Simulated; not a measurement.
# Sn2GeTe3: properties of a relaxed candidate, part 3 of 4

Aim: for this structure of Sn2GeTe3, see whether it has a gap, which orbitals make up the states near it and how charge is shared, tighten the relaxation, test it by its phonons and get its elastic tensor.

DFT PBE, scalar-relativistic, plane waves, PAW.

## 5. Linear response at Γ

File input.yaml:

```yaml
crystal:
  lattice:
    - [3.9869437286, 2.3018630349, 3.6463056804]
    - [-3.9869437286, 2.3018630349, 3.6463056804]
    - [0.0, -4.6037260699, 3.6463056804]
  atoms:
    - { symbol: Sn, position: [0.3442323311, 0.3442323311, 0.3442323311] }
    - { symbol: Sn, position: [0.6557676689, 0.6557676689, 0.6557676689] }
    - { symbol: Ge, position: [0.0, 0.0, 0.0] }
    - { symbol: Te, position: [0.0, 0.0, 0.5] }
    - { symbol: Te, position: [0.0, 0.5, 0.0] }
    - { symbol: Te, position: [0.5, 0.0, 0.0] }
basis:
  ecutwfc: 420
kpoints:
  mp_grid: { grid: [6, 6, 6] }
hamiltonian:
  xc: pbe
scf:
  occupations: { method: fermi_dirac, width: 0.15 }
output:
  eigenvalues: true
phonons:
  method: dfpt
  eigenvectors: true
```

Command:

```
$ dft run input.yaml --threads 1 --pin off --max-ram 2560MiB --backend cpu --events-out ev --progress --plain --runs-dir out
```

Output:

```text
Warning: RAYON_NUM_THREADS=1 ignored (pool sized by the plan → 1); use --threads N
band count auto-derived: 55 (N_el = 90.0; filled up to band 45; 54 by the electrons, moments and atoms)
zone centre: on kpoints.mp_grid the ground state, and the responses unless they are solved on pairs of k-points, stand on 68 of the mesh's 216 k-points, reduced under 2 symmetry operations, with k and −k counted as one. Each operation leaves every solved displacement unchanged or reverses it
Engine: dft, x86_64-unknown-linux-gnu
Pseudopotentials: kind: paw
Pseudopotential: Sn, paw, valence charge 14, recommended cutoff 420 eV (normal), Sn.paw
Pseudopotential: Ge, paw, valence charge 14, recommended cutoff 420 eV (normal), Ge.paw
Pseudopotential: Te, paw, valence charge 16, recommended cutoff 420 eV (normal), Te.paw
Functional definition: PBE
  parameter kappa = 0.804
  parameter beta = 0.06672455060314922
  exchange = pbe_x(kappa = kappa, mu = beta*pi^2/3)
  correlation = pbe_c(beta = beta)
Crystal: 6 atoms, lattice volume = 200.782 Å³
Basis set: ecut = 420 eV, 3943 PW (Γ), exchange–correlation on 80×80×80 points (8 copies of the dense FFT grid, shifted against one another)
Bands: 55, of which v1, the nominal top of the filled ones, is band 45 counted from 1 (44 counted from 0)
Symmetry: 12 space group operations
k-points: 68 of 216 (irreducible under 2 space group operations, time reversal used)
Non-local potential: Sn, projectors of the file, l = 0: 2, l = 1: 2, l = 2: 2, l = 3: 2
Non-local potential: Ge, projectors of the file, l = 0: 2, l = 1: 2, l = 2: 3, l = 3: 1
Non-local potential: Te, projectors of the file, l = 0: 2, l = 1: 2, l = 2: 2, l = 3: 2
PAW form: soft (Blöchl's): semilocal exchange-correlation on the pseudo side does not see the compensation charge
PAW one-centre angular grid: Sn, 590 points (default); XC on 64 Gauss nodes
PAW one-centre angular grid: Ge, 590 points (default); XC on 64 Gauss nodes
PAW one-centre angular grid: Te, 590 points (default); XC on 64 Gauss nodes
Initial density: superposition of atomic densities (neutral atoms: chi_scale 0, normalization atom), corrected by the library's trained network
Initial wavefunctions: pseudopotential atomic-orbital guess
Functional: x = pbe(κ = 0.804, μ = 0.2195149727645171), c = pbe(β = 0.06672455060314922)
SCF iter   1: F=—  HF=-37283.195357 eV  |F-HF|=—  |Δ(HF+E_count)|=         —  Δρ=1.70e-3  dr2=7.21e-3  ethr=1.77e-3  ⟨swp⟩=7.4  Hψ=15185  notcnv=0
preconditioner: auto → Kerker (q_TF=auto, 2.387 Å⁻¹)  [metal: Δε(μ)=0.117 eV  Ē_g=7.978 eV  σ=0.150 eV  W_gap=0.19  n_scr=44 (ndim 8)  ℏωp=14.4 eV  f_vac=0.000  D(μ)=1.71/eV (n_scr^D=6)]
SCF iter   2: F=—  HF=-37283.192898 eV  |F-HF|=—  |Δ(HF+E_count)|=   2.46e-3  Δρ=9.16e-4  dr2=2.61e-3  ethr=8.01e-6  ⟨swp⟩=2.0  Hψ=7394  notcnv=0
SCF iter   3: F=—  HF=-37283.193380 eV  |F-HF|=—  |Δ(HF+E_count)|=   4.82e-4  Δρ=3.93e-4  dr2=5.03e-4  ethr=2.90e-6  ⟨swp⟩=3.0  Hψ=6167  notcnv=0
SCF iter   4: F=—  HF=-37283.193397 eV  |F-HF|=—  |Δ(HF+E_count)|=   1.78e-5  Δρ=1.64e-4  dr2=1.03e-4  ethr=5.59e-7  ⟨swp⟩=2.8  Hψ=5888  notcnv=0
SCF iter   5: F=—  HF=-37283.193410 eV  |F-HF|=—  |Δ(HF+E_count)|=   1.28e-5  Δρ=8.13e-5  dr2=2.25e-5  ethr=1.14e-7  ⟨swp⟩=2.0  Hψ=5786  notcnv=0
SCF iter   6: F=—  HF=-37283.193409 eV  |F-HF|=—  |Δ(HF+E_count)|=   1.54e-6  Δρ=5.06e-5  dr2=5.42e-6  ethr=2.50e-8  ⟨swp⟩=2.0  Hψ=5723  notcnv=0
SCF iter   7: F=—  HF=-37283.193408 eV  |F-HF|=—  |Δ(HF+E_count)|=   8.22e-7  Δρ=1.45e-5  dr2=6.20e-7  ethr=6.02e-9  ⟨swp⟩=2.0  Hψ=6812  notcnv=0
SCF iter   8: F=—  HF=-37283.193408 eV  |F-HF|=—  |Δ(HF+E_count)|=   8.90e-8  Δρ=6.09e-6  dr2=6.11e-8  ethr=6.89e-10  ⟨swp⟩=2.0  Hψ=5472  notcnv=0
SCF iter   9: F=—  HF=-37283.193408 eV  |F-HF|=—  |Δ(HF+E_count)|=   1.86e-8  Δρ=2.27e-6  dr2=9.86e-9  ethr=6.78e-11  ⟨swp⟩=2.0  Hψ=5342  notcnv=0
SCF iter  10: F=—  HF=-37283.193408 eV  |F-HF|=—  |Δ(HF+E_count)|=   1.64e-9  Δρ=3.05e-7  dr2=3.65e-10  ethr=1.10e-11  ⟨swp⟩=2.0  Hψ=6822  notcnv=0
SCF iter  11: F=—  HF=-37283.193408 eV  |F-HF|=—  |Δ(HF+E_count)|=  1.24e-10  Δρ=9.67e-8  dr2=3.22e-11  ethr=1.00e-12  ⟨swp⟩=2.0  Hψ=4392  notcnv=0
SCF iter  12: F=-37283.193408 eV  HF=-37283.193408 eV  |F-HF|=0.00e0  |Δ(HF+E_count)|=  2.18e-11  Δρ=2.60e-8  dr2=2.19e-12  ethr=1.00e-12  ⟨swp⟩=6.3  Hψ=16280  notcnv=0
SCF 1 converged in 12 iterations: F = -37283.193408 eV  dr2 = 2.19e-12
DFPT response loops at Γ: preconditioner auto → Kerker (q_TF=auto, 2.387 Å⁻¹) (partly filled bands, converged f_vac=0.000); β = 1.00, the filter's whole step (`scf.mixing.beta` (0.50) is not read by the response loops under this deck's `scf.mixing.preconditioner`; to damp them name `kerker` or `kerker_dos`, under which they read `scf.mixing.beta`, and type it under 1.00, their step now; both keys bind the ground state too); Broyden in place of MSR1
the run's response loops start from zero, take more passes and end by a threshold: the memory limit or budget leaves too little room for the subspace of the ground state's own states beside the solves, or none could be made (phonons.method)
```

Wall time 38 min (1 thread of Intel Xeon at 2.50GHz (Skylake/Cascade Lake), shared host).

Time ran out before the run ended; nothing from it is used below.

[end of part 3 of 4]
